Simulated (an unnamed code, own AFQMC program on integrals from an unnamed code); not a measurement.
# Si2GeH5 (doublet): AFQMC on the coupled-cluster ladder as a fragment species, def2-TZVP

Aim: compute Si2GeH5 (doublet) with auxiliary-field quantum Monte Carlo on the same integrals as coupled cluster, and set the energies side by side.

Method: def2-TZVP, frozen cores; program: unnamed code, Gaussian basis, and an in-house AFQMC program on its integrals; all values are calculated.

The runs, in order: PBE (unrestricted); CCSD(T) on UHF; r2SCAN (unrestricted); PBE0 (unrestricted); B3LYP (unrestricted); wB97M-V (unrestricted); B2PLYP (unrestricted); Phaseless AFQMC, CISD trial on UHF.

### 1 The system

The geometry is a PBE0/def2-SVP stationary point (not a proven minimum). No spin-orbit coupling is included. The filled d shell of Ge counts as core when cores are frozen.

8 atoms, charge 0, spin multiplicity 2.

Atoms are counted from 1 here; the program's logs count them from 0.

Bond lengths: Si1–Si2 2.319 Å, Si1–Ge3 2.369 Å, Si1–H4 1.513 Å, Si2–Ge3 2.460 Å, Si2–H5 1.493 Å, Si2–H6 1.493 Å, Ge3–H7 1.536 Å, Ge3–H8 1.536 Å. Angles: Si2–Si1–Ge3 63.3°, Si2–Si1–H4 101.2°, Ge3–Si1–H4 100.5°, Si1–Si2–Ge3 59.4°, Si1–Si2–H5 119.5°, Si1–Si2–H6 124.1°, Ge3–Si2–H5 108.2°, Ge3–Si2–H6 124.2°, H5–Si2–H6 111.3°, Si1–Ge3–Si2 57.4°, Si1–Ge3–H7 122.4°, Si1–Ge3–H8 121.6°, Si2–Ge3–H7 123.5°, Si2–Ge3–H8 109.2°, H7–Ge3–H8 111.6°.

### 2 PBE (unrestricted)

Contents of in.yaml:

```yaml
crystal:
  periodic: [false, false, false]
  atoms:
    - {symbol: Si, position_ang: [-1.137568, 0.227602, -0.866917]}
    - {symbol: Si, position_ang: [0.990693, 0.868343, -0.204932]}
    - {symbol: Ge, position_ang: [-0.156659, -1.003465, 0.903973]}
    - {symbol: H, position_ang: [-0.821060, -0.675539, -2.039225]}
    - {symbol: H, position_ang: [1.151824, 1.970620, 0.788403]}
    - {symbol: H, position_ang: [2.210388, 0.719893, -1.053028]}
    - {symbol: H, position_ang: [0.269993, -2.471215, 0.747699]}
    - {symbol: H, position_ang: [-0.411411, -0.641191, 2.375227]}
basis:
  gaussian: {orbitals: def2-TZVP}
magnetization: {spin_polarized: true, initial_magnetization: 1}
hamiltonian: {xc: {name: PBE}}
output: {orbitals: {seedname: orbitals}}
```

Run with:

```
$ dft run in.yaml --threads 1 --pin off --events-out ev --progress --plain --max-ram 8192MiB --backend cpu
```

The program printed:

```text
Functional definition: PBE
  name "PBE"
  cite "Perdew, Burke & Ernzerhof, Phys. Rev. Lett. 77, 3865 (1996) doi:10.1103/PhysRevLett.77.3865"
  parent pbe
  parameter kappa = 0.804
  parameter beta = 0.06672455060314922
  exchange = pbe_x(kappa = kappa, mu = beta*pi^2/3)
  correlation = pbe_c(beta = beta)
1082 factors; their error is unknown
mean field evaluation 1: about -72334.5258 eV, gradient 2.1e1 eV
mean field evaluation 2: about -72333.9360 eV, gradient 2.6e1 eV
mean field evaluation 4: about -72336.6243 eV, gradient 2.0e0 eV
mean field evaluation 8: about -72336.6549 eV, gradient 1.2e-1 eV
mean field evaluation 16: about -72336.6329 eV, gradient 1.9e-4 eV
mean field -72336.63289745 eV, -2658.3222274503 hartree, gradient 1.7e-5 eV, S^2 0.755040; 0 other end points of the search recorded, 0 dependent functions left out
reference -72336.63294167 eV, -2658.3222290754 hartree; 33, 32 occupied and 119, 120 virtual orbitals, 1082 factors
Total energy: -72336.63294167 eV, -2658.3222290754 hartree
```

Run time: 5.5 s. Hardware: 1 thread of AMD EPYC 7R13 (Zen 3), shared host; peak memory 1.7 GiB.

From the report: ⟨S²⟩ of the determinant 0.755 (pure doublet: 0.75).

### 3 CCSD(T) on UHF

in.yaml, as its differences from that of step 2:

```diff
@@ -14,3 +14,2 @@
 magnetization: {spin_polarized: true, initial_magnetization: 1}
-hamiltonian: {xc: {name: PBE}}
-output: {orbitals: {seedname: orbitals}}
+correlation: {method: ccsd_t, electrons: outside_noble_gas, hamiltonian_folder: ham}
```

Run with:

```
$ dft run in.yaml --threads 1 --pin off --events-out ev --progress --plain --max-ram 24576MiB --backend cuda --devices 0, --max-vram 18GiB
```

The program printed:

```text
Functional definition: HF
  name "HF"
  cite "Fock, Z. Phys. 61, 126 (1930) doi:10.1007/BF01340294"
  parent pbe
  exchange = exact_x
  correlation = 0
1014 factors; integrals over basis functions are off by at most 9.5e-4 eV
mean field evaluation 1: about -72274.1076 eV, gradient 1.1e1 eV
mean field evaluation 2: about -72274.1241 eV, gradient 1.1e1 eV
mean field evaluation 4: about -72275.6160 eV, gradient 2.7e0 eV
mean field evaluation 8: about -72275.7079 eV, gradient 2.9e-1 eV
mean field evaluation 16: about -72275.3870 eV, gradient 4.4e0 eV
mean field evaluation 32: about -72273.5252 eV, gradient 2.3e-1 eV
mean field evaluation 64: about -72273.5450 eV, gradient 2.3e-1 eV
mean field -72275.71607118 eV, -2656.0835753761 hartree, gradient 9.3e-6 eV, S^2 0.782232; 1 other end points of the search recorded, 0 dependent functions left out
determinant -72275.71607118 eV, -2656.0835753761 hartree, with singles and doubles -72286.26005098 eV, -2656.4710594868 hartree
determinant -72273.56707451 eV, -2656.0046012049 hartree, with singles and doubles -72284.33098750 eV, -2656.4001677113 hartree
24 core orbitals not correlated: weight in the atoms' cores, before any rotation towards them, 1.000 or more for the frozen orbitals, at most 0.000 for the correlated occupied ones
reference -72275.71607118 eV, -2656.0835753761 hartree; 9, 8 occupied and 119, 120 virtual orbitals, 1014 factors
second order -8.88569665 eV of doubles, -0.00000000 eV of singles
cycle   1  -10.39494056 eV  change   -5.4e-1 eV  update   2.5e-2
cycle   2  -10.41282422 eV  change   -1.8e-2 eV  update   6.0e-3
cycle   3  -10.41467217 eV  change   -1.8e-3 eV  update   2.7e-3
cycle   4  -10.41672925 eV  change   -2.1e-3 eV  update   1.5e-3
cycle   5  -10.41742890 eV  change   -7.0e-4 eV  update   9.8e-4
cycle   6  -10.41776628 eV  change   -3.4e-4 eV  update   4.2e-4
cycle   7  -10.41784973 eV  change   -8.3e-5 eV  update   1.6e-4
cycle   8  -10.41777733 eV  change    7.2e-5 eV  update   6.9e-5
cycle   9  -10.41774094 eV  change    3.6e-5 eV  update   3.4e-5
cycle  10  -10.41774286 eV  change   -1.9e-6 eV  update   1.6e-5
perturbative correction -0.48772823 eV, -0.0179236818 hartree
Total energy: -72286.62154227 eV, -2656.4843440466 hartree
```

It took 16 s on 1 × NVIDIA H100 80GB HBM3 with 1 thread of AMD EPYC 7R13 (Zen 3), shared host; peak host memory 1.7 GiB.

From the report: ⟨S²⟩ of the determinant 0.782 (pure doublet: 0.75); correlation -10.9055 eV; T1 0.023; largest double amplitude 0.03.

This run also writes the integrals to the folder ham.

### 4 r2SCAN (unrestricted)

in.yaml, as its differences from that of step 3:

```diff
@@ -14,2 +14,2 @@
 magnetization: {spin_polarized: true, initial_magnetization: 1}
-correlation: {method: ccsd_t, electrons: outside_noble_gas, hamiltonian_folder: ham}
+hamiltonian: {xc: {name: r2SCAN}}
```

Run with:

```
$ dft run in.yaml --threads 1 --pin off --events-out ev --progress --plain --max-ram 8192MiB --backend cpu
```

The program printed:

```text
Functional definition: r2SCAN
  name "r2SCAN"
  cite "Furness, Kaplan, Ning, Perdew & Sun, J. Phys. Chem. Lett. 11, 8208 (2020) doi:10.1021/acs.jpclett.0c02405"
  cite "Furness, Kaplan, Ning, Perdew & Sun, J. Phys. Chem. Lett. 11, 9248 (2020) doi:10.1021/acs.jpclett.0c03077"
  parent r2scan
  parameter k0 = 0.174
  parameter k1 = 0.065
  parameter a1 = 4.9479
  exchange = r2scan_x(k0 = k0, k1 = k1, a1 = a1)
  correlation = r2scan_c
1082 factors; their error is unknown
mean field evaluation 1: about -72350.3063 eV, gradient 1.7e1 eV
mean field evaluation 2: about -72350.2968 eV, gradient 1.9e1 eV
mean field evaluation 4: about -72351.7573 eV, gradient 1.4e0 eV
mean field evaluation 8: about -72351.7766 eV, gradient 1.5e-1 eV
mean field evaluation 16: about -72351.7546 eV, gradient 4.5e-4 eV
mean field -72351.75456063 eV, -2658.8779383226 hartree, gradient 8.4e-5 eV, S^2 0.762339; 0 other end points of the search recorded, 0 dependent functions left out
reference -72351.75457650 eV, -2658.8779389056 hartree; 33, 32 occupied and 119, 120 virtual orbitals, 1082 factors
Total energy: -72351.75457650 eV, -2658.8779389056 hartree
```

It took 12 s on 1 thread of AMD EPYC 7R13 (Zen 3), shared host; peak memory 1.7 GiB.

From the report: ⟨S²⟩ of the determinant 0.762 (pure doublet: 0.75).

### 5 PBE0 (unrestricted)

in.yaml, as its differences from that of step 4:

```diff
@@ -14,2 +14,3 @@
 magnetization: {spin_polarized: true, initial_magnetization: 1}
-hamiltonian: {xc: {name: r2SCAN}}
+hamiltonian: {xc: {name: PBE0}}
+output: {orbitals: {seedname: orbitals}}
```

The command is unchanged.

The program printed:

```text
Functional definition: PBE0
  name "PBE0"
  cite "Adamo & Barone, J. Chem. Phys. 110, 6158 (1999) doi:10.1063/1.478522"
  cite "Perdew, Burke & Ernzerhof, Phys. Rev. Lett. 77, 3865 (1996) doi:10.1103/PhysRevLett.77.3865"
  parent pbe
  parameter a = 0.25
  parameter kappa = 0.804
  parameter beta = 0.06672455060314922
  exchange = (1 - a)*pbe_x(kappa = kappa, mu = beta*pi^2/3) + a*exact_x
  correlation = pbe_c(beta = beta)
1157 factors; their error is unknown
mean field evaluation 1: about -72338.3652 eV, gradient 1.4e1 eV
mean field evaluation 2: about -72338.6329 eV, gradient 1.4e1 eV
mean field evaluation 4: about -72339.3073 eV, gradient 7.2e-1 eV
mean field evaluation 8: about -72339.3105 eV, gradient 5.2e-2 eV
mean field evaluation 16: about -72339.6468 eV, gradient 1.9e-4 eV
mean field -72339.64679732 eV, -2658.4329862278 hartree, gradient 3.0e-5 eV, S^2 0.759636; 0 other end points of the search recorded, 0 dependent functions left out
reference -72339.64683074 eV, -2658.4329874560 hartree; 33, 32 occupied and 119, 120 virtual orbitals, 1157 factors
Total energy: -72339.64683074 eV, -2658.4329874560 hartree
```

It took 9 s on 1 thread of AMD EPYC 7R13 (Zen 3), shared host; peak memory 2 GiB.

From the report: ⟨S²⟩ of the determinant 0.760 (pure doublet: 0.75).

### 6 B3LYP (unrestricted)

in.yaml, as its differences from that of step 5:

```diff
@@ -14,3 +14,2 @@
 magnetization: {spin_polarized: true, initial_magnetization: 1}
-hamiltonian: {xc: {name: PBE0}}
-output: {orbitals: {seedname: orbitals}}
+hamiltonian: {xc: {name: B3LYP}}
```

Same command.

The program printed:

```text
Functional definition: B3LYP
  name "B3LYP"
  cite "Stephens, Devlin, Chabalowski & Frisch, J. Phys. Chem. 98, 11623 (1994) doi:10.1021/j100096a001"
  cite "Becke, Phys. Rev. A 38, 3098 (1988) doi:10.1103/PhysRevA.38.3098"
  cite "Lee, Yang & Parr, Phys. Rev. B 37, 785 (1988) doi:10.1103/PhysRevB.37.785"
  cite "Vosko, Wilk & Nusair, Can. J. Phys. 58, 1200 (1980) doi:10.1139/p80-159"
  parameter a0 = 0.2
  parameter ax = 0.72
  parameter ac = 0.81
  exchange = (1 - a0 - ax)*slater_x + ax*b88_x + a0*exact_x
  correlation = (1 - ac)*vwn_rpa_c + ac*lyp_c
1131 factors; their error is unknown
mean field evaluation 1: about -72354.3328 eV, gradient 1.6e1 eV
mean field evaluation 2: about -72354.6213 eV, gradient 1.7e1 eV
mean field evaluation 4: about -72355.5470 eV, gradient 8.5e-1 eV
mean field evaluation 8: about -72355.5511 eV, gradient 4.5e-2 eV
mean field evaluation 16: about -72355.8155 eV, gradient 1.2e-4 eV
mean field -72355.81551640 eV, -2659.0271756943 hartree, gradient 5.9e-5 eV, S^2 0.756457; 0 other end points of the search recorded, 0 dependent functions left out
reference -72355.81579187 eV, -2659.0271858179 hartree; 33, 32 occupied and 119, 120 virtual orbitals, 1131 factors
Total energy: -72355.81579187 eV, -2659.0271858179 hartree
```

It took 8.5 s on 1 thread of AMD EPYC 7R13 (Zen 3), shared host; peak memory 2.5 GiB.

From the report: ⟨S²⟩ of the determinant 0.756 (pure doublet: 0.75).

### 7 wB97M-V (unrestricted)

in.yaml, as its differences from that of step 6:

```diff
@@ -14,2 +14,3 @@
 magnetization: {spin_polarized: true, initial_magnetization: 1}
-hamiltonian: {xc: {name: B3LYP}}
+hamiltonian: {xc: {name: wB97M-V}}
+output: {orbitals: {seedname: orbitals}}
```

Same command.

The program printed:

```text
Functional definition: wB97M-V
  name "wB97M-V"
  cite "Mardirossian & Head-Gordon, J. Chem. Phys. 144, 214110 (2016) doi:10.1063/1.4952647"
  cite "Becke, J. Chem. Phys. 107, 8554 (1997) doi:10.1063/1.475007"
  cite "Vydrov & Van Voorhis, J. Chem. Phys. 133, 244103 (2010) doi:10.1063/1.3521275"
  # Of w^i u^j: cxij and so on, Table III.
  parameter omega = 0.3/bohr
  parameter cx = 0.15
  parameter cx01 = 1.007
  parameter cx10 = 0.259
  parameter css00 = 0.443
  parameter css04 = -1.437
  parameter css10 = -4.535
  parameter css20 = -3.390
  parameter css43 = 4.278
  parameter cos00 = 1.000
  parameter cos10 = 1.358
  parameter cos20 = 2.924
  parameter cos21 = -8.812
  parameter cos60 = -1.390
  parameter cos61 = 9.142
  parameter b = 6.0
  parameter c = 0.01
  gx(w, u) = 1 - cx + cx01*u + cx10*w
  gss(w, u) = css00 + css04*u^4 + css10*w + css20*w^2 + css43*w^4*u^3
  gos(w, u) = cos00 + cos10*w + (cos20 + cos21*u)*w^2 + (cos60 + cos61*u)*w^6
  exchange = spin_sum(e_x_unif_sr(omega)*gx(b97_w, b97_u_x)) + cx*exact_x_sr(omega) + exact_x_lr(omega)
  correlation = spin_sum(e_c_pw_mod_same_spin*gss(b97_w, b97_u_same))
      + integral(e_c_pw_mod_opposite_spin*gos(b97_w_opposite, b97_u_opposite)) + vv10(b, c)
1110 factors; their error is unknown
269 factors; integrals over basis functions are off by at most 1.1e-5 eV
mean field evaluation 1: about -72347.7007 eV, gradient 1.2e1 eV
mean field evaluation 2: about -72348.0889 eV, gradient 1.1e1 eV
mean field evaluation 4: about -72348.2877 eV, gradient 4.3e-1 eV
mean field evaluation 8: about -72348.3011 eV, gradient 6.0e-2 eV
mean field evaluation 16: about -72348.4938 eV, gradient 9.6e-4 eV
mean field -72348.49380867 eV, -2658.7581078981 hartree, gradient 4.9e-5 eV, S^2 0.757385; 0 other end points of the search recorded, 0 dependent functions left out
reference -72348.49385980 eV, -2658.7581097772 hartree; 33, 32 occupied and 119, 120 virtual orbitals, 1110 factors
Total energy: -72348.49385980 eV, -2658.7581097772 hartree
```

Run time: 30 s. Hardware: 1 thread of AMD EPYC 7R13 (Zen 3), shared host; peak memory 2.5 GiB.

From the report: ⟨S²⟩ of the determinant 0.757 (pure doublet: 0.75).

### 8 B2PLYP (unrestricted)

in.yaml, as its differences from that of step 7:

```diff
@@ -14,3 +14,3 @@
 magnetization: {spin_polarized: true, initial_magnetization: 1}
-hamiltonian: {xc: {name: wB97M-V}}
-output: {orbitals: {seedname: orbitals}}
+hamiltonian: {xc: {name: B2PLYP}}
+correlation: {electrons: outside_noble_gas}
```

Same command.

The program printed:

```text
Functional definition: B2PLYP
  name "B2PLYP"
  cite "Grimme, J. Chem. Phys. 124, 034108 (2006) doi:10.1063/1.2148954"
  cite "Becke, Phys. Rev. A 38, 3098 (1988) doi:10.1103/PhysRevA.38.3098"
  cite "Lee, Yang & Parr, Phys. Rev. B 37, 785 (1988) doi:10.1103/PhysRevB.37.785"
  parameter a = 0.53
  parameter c = 0.27
  exchange = (1 - a)*b88_x + a*exact_x
  correlation = (1 - c)*lyp_c + c*(mp2_os + mp2_ss)
1014 factors; integrals over basis functions are off by at most 9.5e-4 eV
mean field evaluation 1: about -72331.2192 eV, gradient 1.1e1 eV
mean field evaluation 2: about -72331.3177 eV, gradient 1.0e1 eV
mean field evaluation 4: about -72331.9854 eV, gradient 1.6e0 eV
mean field evaluation 8: about -72332.0139 eV, gradient 2.7e-1 eV
mean field evaluation 16: about -72332.0177 eV, gradient 2.3e-3 eV
mean field -72332.01773398 eV, -2658.1526233212 hartree, gradient 9.9e-6 eV, S^2 0.765398; 0 other end points of the search recorded, 0 dependent functions left out
24 core orbitals not correlated: weight in the atoms' cores, before any rotation towards them, 0.999 or more for the frozen orbitals, at most 0.000 for the correlated occupied ones
reference -72332.01790922 eV, -2658.1526297610 hartree; 9, 8 occupied and 119, 120 virtual orbitals, 1014 factors
second order -11.37024953 eV of doubles, -0.00000000 eV of singles
Total energy: -72335.08787659 eV, -2658.2654489811 hartree
```

It took 13 s on 1 thread of AMD EPYC 7R13 (Zen 3), shared host; peak memory 2.5 GiB.

From the report: ⟨S²⟩ of the determinant 0.765 (pure doublet: 0.75).

### 9 Phaseless AFQMC, CISD trial on UHF

It reads the integrals that the CCSD(T) run on this determinant wrote.

Run with:

```
$ afqmc ham --method phaseless --trial cisd --walkers 700 --populations 10 --least-time 60 --time-step 0.005 --steps-per-block 50 --equilibration-blocks 28 --max-blocks 4000 --target-error 0.00024 --factor-cut 1e-05 --start spin_pure --seed 741 --release-times 0.24,0.51,0.99,1.5 --release-step 0.03 --release-every 4 --taylor-order 6
```

The program printed:

```text
orbitals 128  electrons 9 8  factors 955 of 1014
reference energy -2656.08357538 Eh
CCSD correlation -0.38284536 Eh in 15 cycles, weight of the determinant in the CISD state 0.7910
energy of the start -2656.464311 Eh
 block  time / (1/Eh)  mean weight  energy / Eh
     1     0.250  0.9995  -2656.453697
     2     0.500  0.9998  -2656.456968
     3     0.750  1.0001  -2656.462907
     4     1.000  0.9997  -2656.468487
     5     1.250  0.9997  -2656.472743
     6     1.500  1.0005  -2656.475861
     7     1.750  1.0006  -2656.478219
     8     2.000  1.0002  -2656.480801
     9     2.250  1.0003  -2656.481493
    10     2.500  1.0010  -2656.482184
    13     3.250  1.0010  -2656.485170
    17     4.250  0.9999  -2656.486422
    21     5.250  0.9996  -2656.482918
    25     6.250  1.0001  -2656.484039
    29     7.250  0.9995  -2656.483721
    33     8.250  1.0002  -2656.487147
    37     9.250  1.0000  -2656.486029
    41    10.250  1.0005  -2656.486493
    45    11.250  1.0005  -2656.487883
    49    12.250  0.9999  -2656.487963
    53    13.250  0.9999  -2656.485668
    57    14.250  1.0009  -2656.485486
    61    15.250  1.0011  -2656.487893
    65    16.250  1.0006  -2656.485585
    69    17.250  1.0002  -2656.486325
    73    18.250  1.0011  -2656.487362
    77    19.250  0.9997  -2656.485421
    81    20.250  0.9989  -2656.485900
    85    21.250  1.0002  -2656.485536
    89    22.250  1.0000  -2656.485452
    93    23.250  0.9999  -2656.484978
    97    24.250  0.9990  -2656.485982
   101    25.250  0.9996  -2656.490194
   105    26.250  1.0004  -2656.488672
   109    27.250  0.9995  -2656.491969
   113    28.250  0.9999  -2656.484470
   117    29.250  1.0000  -2656.487105
   121    30.250  0.9996  -2656.487056
   125    31.250  1.0010  -2656.487610
   129    32.250  1.0003  -2656.486196
   133    33.250  0.9996  -2656.487815
   137    34.250  0.9996  -2656.485078
   141    35.250  1.0002  -2656.483961
   145    36.250  0.9992  -2656.483850
   149    37.250  1.0014  -2656.489671
   153    38.250  1.0008  -2656.490980
   157    39.250  1.0005  -2656.484266
   161    40.250  0.9993  -2656.489491
   165    41.250  0.9989  -2656.486828
error from the spread of 10 populations
released: time / (1/Eh)  energy / Eh  error  mean overlap
  0.24  -2656.487023  0.000286  0.9956
  0.51  -2656.486767  0.000346  1.0002
  0.99  -2656.487754  0.000360  0.9910
  1.50  -2656.488194  0.000595  0.9751
energy -2656.486977 +/- 0.000304 Eh
```

Energy -72286.6932 ± 0.0083 eV. Caveats: constraint bias not in the error.

### 10 All levels side by side

On the UHF determinant, counted from CCSD(T) (a yardstick, not exact):

| level | energy (eV) | from CCSD(T) (kJ/mol) | statistical error (kJ/mol) |
| --- | --- | --- | --- |
| HF | -72275.7161 | +1052.2 |  |
| MP2 | -72284.6018 | +194.9 |  |
| CCSD | -72286.1338 | +47.1 |  |
| CCSD(T) | -72286.6215 | 0.0 |  |
| Phaseless AFQMC, CISD trial, step 0.005, 700 walkers | -72286.6932 | -6.9 | 0.8 |

The functionals' totals stand on their own zeros and serve differences with other points: PBE -72336.633 eV; r2SCAN -72351.755 eV; PBE0 -72339.647 eV; B3LYP -72355.816 eV; wB97M-V -72348.494 eV; B2PLYP -72335.088 eV.

### 11 What came out

| quantity | value |
| --- | --- |
| Phaseless AFQMC, CISD trial on UHF from CCSD(T) | -6.9 ± 0.8 kJ/mol |

In words: On UHF the phaseless walk with the CISD trial lies -6.9 kJ/mol from CCSD(T), 9 times its error bar. Error bars are statistical and leave out the constraint, the time step and what remains of the start.
